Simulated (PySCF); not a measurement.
**How the numerical set-up moves the result for BeSi⁻**

The method stays; parts of the set-up, such as the basis or the Hamiltonian, are changed.

Program: PySCF 2.14.0. Level of theory: method and basis as typed in the scripts. These are calculated values, not measurements.

6 further runs of the same task are left out: 6 that didn't finish.

### Step 1. The system as given

BeSi⁻: 2 atoms, charge -1, spin multiplicity 2.

Bond lengths: Be1–Si2 2.066 Å.

### Step 2. The base run

input.py

```python
from pyscf import gto, dft

mol = gto.M(
    atom='Be 0 0 0; Si 0 0 2.066',
    basis='aug-cc-pvdz',
    charge=-1,
    spin=1,
    verbose=4,
)
mf = dft.UKS(mol, xc='hse06')
mf.kernel()
g = mf.nuc_grad_method()
g.grid_response = True
g.kernel()
mf.dip_moment()
print('orbital energies (hartree):', [e[max(0, n-3):n+3].round(4) for e, n in zip(mf.mo_energy, mol.nelec)])
```

The run is started by

```sh
OMP_NUM_THREADS=1 python input.py
```

The log of this run is left out.

Base result: E(SCF) = -303.996937 Eh, ⟨S²⟩ = 0.804, gradient on the second atom -0.0002 Eh/bohr.

The bond length is a typed value, not an optimised one. The dipole of an ion depends on the origin.

### Step 3. Integration grid 5

Edit 1 changes integration grid: default → 5.

Edit input.py of step 2 so:

```diff
@@ -10,2 +10,3 @@
 mf = dft.UKS(mol, xc='hse06')
+mf.grids.level = 5
 mf.kernel()
```

The run is started by

```sh
OMP_NUM_THREADS=1 python input.py
```

The program printed:

```text
PySCF version 2.14.0

[INPUT] verbose = 4
[INPUT] num. atoms = 2
[INPUT] num. electrons = 19
[INPUT] charge = -1
[INPUT] spin (= nelec alpha-beta = 2S) = 1
[INPUT] symmetry False subgroup None
[INPUT] Mole.unit = angstrom
[INPUT] Symbol           X                Y                Z      unit          X                Y                Z       unit  Magmom
[INPUT]  1 Be     0.000000000000   0.000000000000   0.000000000000 AA    0.000000000000   0.000000000000   0.000000000000 Bohr   0.0
[INPUT]  2 Si     0.000000000000   0.000000000000   2.066000000000 AA    0.000000000000   0.000000000000   3.904174173351 Bohr   0.0

nuclear repulsion = 14.3436223676283
number of shells = 16
number of NR pGTOs = 85
number of NR cGTOs = 50
basis = aug-cc-pvdz
ecp = {}

******** <class 'pyscf.dft.uks.UKS'> ********
method = UKS
initial guess = minao
damping factor = 0
level_shift factor = 0
DIIS = <class 'pyscf.scf.diis.CDIIS'>
diis_start_cycle = 1
diis_space = 8
diis_damp = 0
SCF conv_tol = 1e-09
SCF conv_tol_grad = None
SCF max_cycles = 50
direct_scf = True
direct_scf_tol = 1e-13
number electrons alpha = 10  beta = 9
XC library pyscf.dft.libxc version 7.0.0
    S. Lehtola, C. Steigemann, M. J.T. Oliveira, and M. A.L. Marques.,  SoftwareX 7, 1–5 (2018)
XC functionals = hse06
    J. Heyd, G. E. Scuseria, and M. Ernzerhof.,  J. Chem. Phys. 118, 8207 (2003)
    J. Heyd, G. E. Scuseria, and M. Ernzerhof.,  J. Chem. Phys. 124, 219906 (2006)
    A. V. Krukau, O. A. Vydrov, A. F. Izmaylov, and G. E. Scuseria.,  J. Chem. Phys. 125, 224106 (2006)
radial grids:
    Treutler-Ahlrichs [JCP 102, 346 (1995); DOI:10.1063/1.469408] (M4) radial grids

becke partition: Becke, JCP 88, 2547 (1988); DOI:10.1063/1.454033
pruning grids: <function nwchem_prune>
grids dens level: 5
symmetrized grids: False
atomic radii adjust function: <function treutler_atomic_radii_adjust>
small_rho_cutoff = 0
Set gradient conv threshold to 3.16228e-05
tot grids = 85672
init E= -304.036441644926
[... the frontier-level lines of each cycle are left out ...]

cycle= 1 E= -303.935489484165  delta_E= 0.101  |g|= 0.193  |ddm|= 1.02

cycle= 2 E= -303.326521461473  delta_E= 0.609  |g|= 0.537  |ddm|= 1.91
cycle= 3 E= -303.984277353405  delta_E= -0.658  |g|= 0.0908  |ddm|= 1.79
cycle= 4 E= -303.988015730342  delta_E= -0.00374  |g|= 0.0822  |ddm|= 0.232
cycle= 5 E= -303.997118623747  delta_E= -0.0091  |g|= 0.00656  |ddm|= 0.135
cycle= 6 E= -303.997213223767  delta_E= -9.46e-05  |g|= 0.00364  |ddm|= 0.0212
cycle= 7 E= -303.997278298137  delta_E= -6.51e-05  |g|= 0.00256  |ddm|= 0.0142
cycle= 8 E= -303.997268668341  delta_E= 9.63e-06  |g|= 0.00256  |ddm|= 0.00232
cycle= 9 E= -303.997095440845  delta_E= 0.000173  |g|= 0.00273  |ddm|= 0.0489
cycle= 10 E= -303.996962523512  delta_E= 0.000133  |g|= 0.0023  |ddm|= 0.0716
cycle= 11 E= -303.996948804522  delta_E= 1.37e-05  |g|= 0.000357  |ddm|= 0.0357
cycle= 12 E= -303.996944604582  delta_E= 4.2e-06  |g|= 0.000323  |ddm|= 0.0156
cycle= 13 E= -303.996943286141  delta_E= 1.32e-06  |g|= 0.000263  |ddm|= 0.0112
cycle= 14 E= -303.996943230632  delta_E= 5.55e-08  |g|= 0.000134  |ddm|= 0.00294
cycle= 15 E= -303.996943222596  delta_E= 8.04e-09  |g|= 3.29e-05  |ddm|= 0.00237
cycle= 16 E= -303.996943217515  delta_E= 5.08e-09  |g|= 6.19e-06  |ddm|= 0.000763
cycle= 17 E= -303.996943219403  delta_E= -1.89e-09  |g|= 2.61e-06  |ddm|= 0.000151
cycle= 18 E= -303.996943219371  delta_E= 3.2e-11  |g|= 4.82e-07  |ddm|= 8.47e-05
Extra cycle  E= -303.99694321938  delta_E= -9.61e-12  |g|= 1.03e-06  |ddm|= 9.17e-06
converged SCF energy = -303.99694321938  <S^2> = 0.80344033  2S+1 = 2.0527448

******** <class 'pyscf.grad.uks.Gradients'> for <class 'pyscf.dft.uks.UKS'> ********
unit = Eh/Bohr
grid_response = True
--------------- UKS gradients ---------------
         x                y                z
0 Be     0.0000000250     0.0000000311     0.0001887340
1 Si    -0.0000000250    -0.0000000311    -0.0001887340
----------------------------------------------

WARN: System has nonzero charge -1; the dipole moment is origin-dependent.
Location of origin: [0. 0. 0.]

Dipole moment(X, Y, Z, Debye): -0.00000, -0.00000, -7.50374
orbital energies (hartree): [array([-0.0494, -0.0012,  0.0238,  0.0442,  0.0788,  0.0788]), array([-0.2292, -0.0406,  0.0301,  0.0531,  0.0662,  0.0791])]
```

Run time: 15 s. Hardware: 1 thread of Arm Neoverse V1, shared host; peak memory 0.48 GiB.

This run: E(SCF) = -303.996943 Eh (-0.0002 eV from the base), ⟨S²⟩ = 0.803, gradient on the second atom -0.0002 Eh/bohr.

### Step 4. Sbkjc (core potential on)

Edit 2 changes basis set: aug-cc-pvdz → sbkjc; core potential: off → on. The core potential changes with it: totals don't compare.

Edit input.py of step 2 so:

```diff
@@ -4,3 +4,4 @@
     atom='Be 0 0 0; Si 0 0 2.066',
-    basis='aug-cc-pvdz',
+    basis='sbkjc',
+    ecp={'Be': 'sbkjc', 'Si': 'sbkjc'},
     charge=-1,
```

The run is started by

```sh
OMP_NUM_THREADS=1 python input.py
```

The program printed:

```text
[... 4 set-up lines left out, the same as in an earlier log ...]
[INPUT] num. electrons = 7
[... 8 set-up lines left out, the same as in an earlier log ...]
nuclear repulsion = 2.04908890966118
number of shells = 8
number of NR pGTOs = 32
number of NR cGTOs = 16
basis = sbkjc
ecp = {'Be': 'sbkjc', 'Si': 'sbkjc'}
[... 15 set-up lines left out, the same as in an earlier log ...]
number electrons alpha = 4  beta = 3
[... 11 set-up lines left out, the same as in an earlier log ...]
grids dens level: 3
[... 4 set-up lines left out, the same as in an earlier log ...]
tot grids = 32904
init E= -4.57654093887841
[... the frontier-level lines of each cycle are left out ...]

cycle= 1 E= -4.82152542380858  delta_E= -0.245  |g|= 0.064  |ddm|= 1.59
cycle= 2 E= -4.81032156141427  delta_E= 0.0112  |g|= 0.107  |ddm|= 0.405
cycle= 3 E= -4.82050099312977  delta_E= -0.0102  |g|= 0.0711  |ddm|=  0.3
cycle= 4 E= -4.82777116822504  delta_E= -0.00727  |g|= 0.00942  |ddm|= 0.116
cycle= 5 E= -4.82795443339436  delta_E= -0.000183  |g|= 0.00259  |ddm|= 0.0238
cycle= 6 E= -4.82802996007161  delta_E= -7.55e-05  |g|= 0.00248  |ddm|= 0.0169
cycle= 7 E= -4.82781952819308  delta_E= 0.00021  |g|= 0.00179  |ddm|= 0.0551
cycle= 8 E= -4.82768736812484  delta_E= 0.000132  |g|= 0.000859  |ddm|= 0.0713
cycle= 9 E= -4.82767187503557  delta_E= 1.55e-05  |g|= 0.000212  |ddm|= 0.0363
cycle= 10 E= -4.82767100512264  delta_E= 8.7e-07  |g|= 0.000252  |ddm|= 0.00864
cycle= 11 E= -4.82767108555313  delta_E= -8.04e-08  |g|= 3.35e-05  |ddm|= 0.00182
cycle= 12 E= -4.82767108725836  delta_E= -1.71e-09  |g|= 1.33e-05  |ddm|= 0.000203
cycle= 13 E= -4.82767108739  delta_E= -1.32e-10  |g|= 5.75e-06  |ddm|= 7.75e-05
Extra cycle  E= -4.82767109076938  delta_E= -3.38e-09  |g|= 2.21e-05  |ddm|= 4.83e-05
converged SCF energy = -4.82767109076938  <S^2> = 0.77984932  2S+1 = 2.0296298

******** <class 'pyscf.grad.uks.Gradients'> for <class 'pyscf.dft.uks.UKS'> ********
unit = Eh/Bohr
grid_response = True
--------------- UKS gradients ---------------
         x                y                z
0 Be     0.0000000000     0.0000000000     0.0108716000
1 Si    -0.0000000000    -0.0000000000    -0.0108716000
----------------------------------------------

WARN: System has nonzero charge -1; the dipole moment is origin-dependent.
Location of origin: [0. 0. 0.]

Dipole moment(X, Y, Z, Debye): -0.00000, -0.00000, -6.84368
orbital energies (hartree): [array([-0.0355,  0.0132,  0.0373,  0.0604,  0.1393,  0.1522]), array([-0.2171, -0.0242,  0.0447,  0.072 ,  0.0805,  0.1584])]
```

Run time: 2.6 s. Hardware: 1 thread of Arm Neoverse V1, shared host.

Result: E(SCF) = -4.827671 Eh, 13 cycles, ⟨S²⟩ = 0.780, gradient on the second atom -0.0109 Eh/bohr.

### Step 5. X2c-svpall (X2C on)

Edit 3 changes basis set: aug-cc-pvdz → x2c-svpall; spin-free X2C: off → on.

Edit input.py of step 2 so:

```diff
@@ -4,3 +4,3 @@
     atom='Be 0 0 0; Si 0 0 2.066',
-    basis='aug-cc-pvdz',
+    basis='x2c-svpall',
     charge=-1,
@@ -10,2 +10,3 @@
 mf = dft.UKS(mol, xc='hse06')
+mf = mf.sfx2c1e()
 mf.kernel()
```

The run is started by

```sh
OMP_NUM_THREADS=1 python input.py
```

The program printed:

```text
[... 14 set-up lines left out, the same as in an earlier log ...]
number of shells = 5
number of NR pGTOs = 55
number of NR cGTOs = 27
basis = x2c-svpall
[... 2 set-up lines left out, the same as in an earlier log ...]
******** <class 'pyscf.x2c.sfx2c1e.sfX2C1eUKS'> ********
method = sfX2C1eUKS
[... 29 set-up lines left out, the same as in an earlier log ...]
******** <class 'pyscf.x2c.sfx2c1e.SpinFreeX2CHelper'> ********
approx = 1e
xuncontract = 1
[... 2 set-up lines left out, the same as in an earlier log ...]
init E= -304.516373779733
[... the frontier-level lines of each cycle are left out ...]

cycle= 1 E= -304.425240489112  delta_E= 0.0911  |g|= 0.19  |ddm|=  1.2
cycle= 2 E= -303.988547863918  delta_E= 0.437  |g|= 0.555  |ddm|= 1.38
cycle= 3 E= -304.463148580047  delta_E= -0.475  |g|= 0.106  |ddm|= 1.12
cycle= 4 E= -304.478628940618  delta_E= -0.0155  |g|= 0.0164  |ddm|= 0.239
cycle= 5 E= -304.478931944616  delta_E= -0.000303  |g|= 0.00818  |ddm|= 0.0525
cycle= 6 E= -304.479052302681  delta_E= -0.00012  |g|= 0.00267  |ddm|= 0.0164
cycle= 7 E= -304.479101495915  delta_E= -4.92e-05  |g|= 0.00191  |ddm|= 0.015
cycle= 8 E= -304.479102593505  delta_E= -1.1e-06  |g|= 0.00192  |ddm|= 0.000353
cycle= 9 E= -304.478904139236  delta_E= 0.000198  |g|= 0.00151  |ddm|= 0.0932
cycle= 10 E= -304.478882405883  delta_E= 2.17e-05  |g|= 0.000525  |ddm|= 0.0379
cycle= 11 E= -304.478879881572  delta_E= 2.52e-06  |g|= 0.000162  |ddm|= 0.018
cycle= 12 E= -304.478879831976  delta_E= 4.96e-08  |g|= 5.12e-05  |ddm|= 0.00561
cycle= 13 E= -304.47887984744  delta_E= -1.55e-08  |g|= 2.73e-05  |ddm|= 0.000903
cycle= 14 E= -304.478879850779  delta_E= -3.34e-09  |g|= 8.73e-06  |ddm|= 0.000177
cycle= 15 E= -304.478879850887  delta_E= -1.08e-10  |g|= 4.45e-06  |ddm|= 2.41e-05
Extra cycle  E= -304.478879850511  delta_E= 3.76e-10  |g|= 1.8e-05  |ddm|= 4.12e-05
converged SCF energy = -304.478879850511  <S^2> = 0.77560948  2S+1 = 2.0254476

******** <class 'pyscf.grad.uks.Gradients'> for <class 'pyscf.x2c.sfx2c1e.sfX2C1eUKS'> ********
unit = Eh/Bohr
grid_response = True
--------------- sfX2C1eUKS gradients ---------------
         x                y                z
0 Be     0.0000000028    -0.0000000518    -0.0018013663
1 Si    -0.0000000028     0.0000000518     0.0018013663
----------------------------------------------
Dipole moment(X, Y, Z, Debye):  0.00000, -0.00000, -6.27351
orbital energies (hartree): [array([-0.0261,  0.0201,  0.046 ,  0.0681,  0.1542,  0.1704]), array([-0.2034, -0.0167,  0.0532,  0.0769,  0.093 ,  0.1762])]
```

Wall time 4 s (1 thread of Arm Neoverse V1, shared host).

This run: E(SCF) = -304.478880 Eh, 15 cycles, ⟨S²⟩ = 0.776, gradient on the second atom 0.0018 Eh/bohr.


### Step 6. 6-31g*

Edit 4 changes basis set: aug-cc-pvdz → 6-31g*.

Edit input.py of step 2 so:

```diff
@@ -4,3 +4,3 @@
     atom='Be 0 0 0; Si 0 0 2.066',
-    basis='aug-cc-pvdz',
+    basis='6-31g*',
     charge=-1,
```

The run is started by

```sh
OMP_NUM_THREADS=1 python input.py
```

The program printed:

```text
[... 14 set-up lines left out, the same as in an earlier log ...]
number of shells = 14
number of NR pGTOs = 78
number of NR cGTOs = 32
basis = 6-31g*
[... 34 set-up lines left out, the same as in an earlier log ...]
init E= -304.012415012689
[... the frontier-level lines of each cycle are left out ...]

cycle= 1 E= -303.906012758703  delta_E= 0.106  |g|= 0.198  |ddm|= 1.12
cycle= 2 E= -303.505288648386  delta_E= 0.401  |g|= 0.563  |ddm|= 1.25
cycle= 3 E= -303.94309019627  delta_E= -0.438  |g|= 0.116  |ddm|= 0.972
cycle= 4 E= -303.960899901032  delta_E= -0.0178  |g|= 0.0303  |ddm|= 0.303
cycle= 5 E= -303.961899688044  delta_E= -0.001  |g|= 0.0114  |ddm|= 0.06
cycle= 6 E= -303.962133459225  delta_E= -0.000234  |g|= 0.00375  |ddm|= 0.0206
cycle= 7 E= -303.962229814749  delta_E= -9.64e-05  |g|= 0.00294  |ddm|= 0.0185
cycle= 8 E= -303.962081058842  delta_E= 0.000149  |g|= 0.00235  |ddm|= 0.0326
cycle= 9 E= -303.961746215338  delta_E= 0.000335  |g|= 0.00343  |ddm|= 0.124
cycle= 10 E= -303.961746566015  delta_E= -3.51e-07  |g|= 0.00151  |ddm|= 0.0244
cycle= 11 E= -303.961744476627  delta_E= 2.09e-06  |g|= 0.00019  |ddm|= 0.0221
cycle= 12 E= -303.961743903507  delta_E= 5.73e-07  |g|= 9.83e-05  |ddm|= 0.00807
cycle= 13 E= -303.961743844894  delta_E= 5.86e-08  |g|= 4.41e-05  |ddm|= 0.0033
cycle= 14 E= -303.961743819586  delta_E= 2.53e-08  |g|= 2.79e-05  |ddm|= 0.000461
cycle= 15 E= -303.961743819847  delta_E= -2.61e-10  |g|= 1.5e-05  |ddm|= 0.000293
Extra cycle  E= -303.9617438065  delta_E= 1.33e-08  |g|= 5.77e-05  |ddm|= 0.000115
converged SCF energy = -303.9617438065  <S^2> = 0.79957546  2S+1 = 2.0489758

******** <class 'pyscf.grad.uks.Gradients'> for <class 'pyscf.dft.uks.UKS'> ********
unit = Eh/Bohr
grid_response = True
--------------- UKS gradients ---------------
         x                y                z
0 Be    -0.0000000000    -0.0000000000    -0.0027031577
1 Si     0.0000000000     0.0000000000     0.0027031577
----------------------------------------------

WARN: System has nonzero charge -1; the dipole moment is origin-dependent.
Location of origin: [0. 0. 0.]

Dipole moment(X, Y, Z, Debye):  0.00000,  0.00000, -7.54166
orbital energies (hartree): [array([-0.0228,  0.0257,  0.0522,  0.0783,  0.1636,  0.1796]), array([-0.198 , -0.0126,  0.0592,  0.0902,  0.1   ,  0.1878])]
```

Run time: 5.3 s. Hardware: 1 thread of Arm Neoverse V1, shared host.

This run: E(SCF) = -303.961744 Eh (+0.9577 eV from the base), 15 cycles, ⟨S²⟩ = 0.800, gradient on the second atom 0.0027 Eh/bohr.

### Step 7. Side by side

```tsv
run	E(SCF) (hartree)	from base (eV)	cycles	gap, α spin (eV)	functions
base	-303.996937	0	19	0.56	50
integration grid 5	-303.996943	-0.0002	18	0.56	50
sbkjc (core potential on)	-4.827671	not comparable	13	0.63	16
x2c-svpall (X2C on)	-304.478880	not comparable	15	0.60	27
6-31g*	-303.961744	+0.9577	15	0.71	32
```

Wall time on 1 thread of Arm Neoverse V1, shared host, start-up included: base 8.5 s; integration grid 5 15 s; sbkjc (core potential on) 2.6 s; x2c-svpall (X2C on) 4 s; 6-31g* 5.3 s.

**Reading.** Of the runs whose energies can be compared, “6-31g*” moves the SCF energy most (+0.958 eV). 6-31g* (32 functions) gives an energy 0.96 eV higher than aug-cc-pvdz (50).
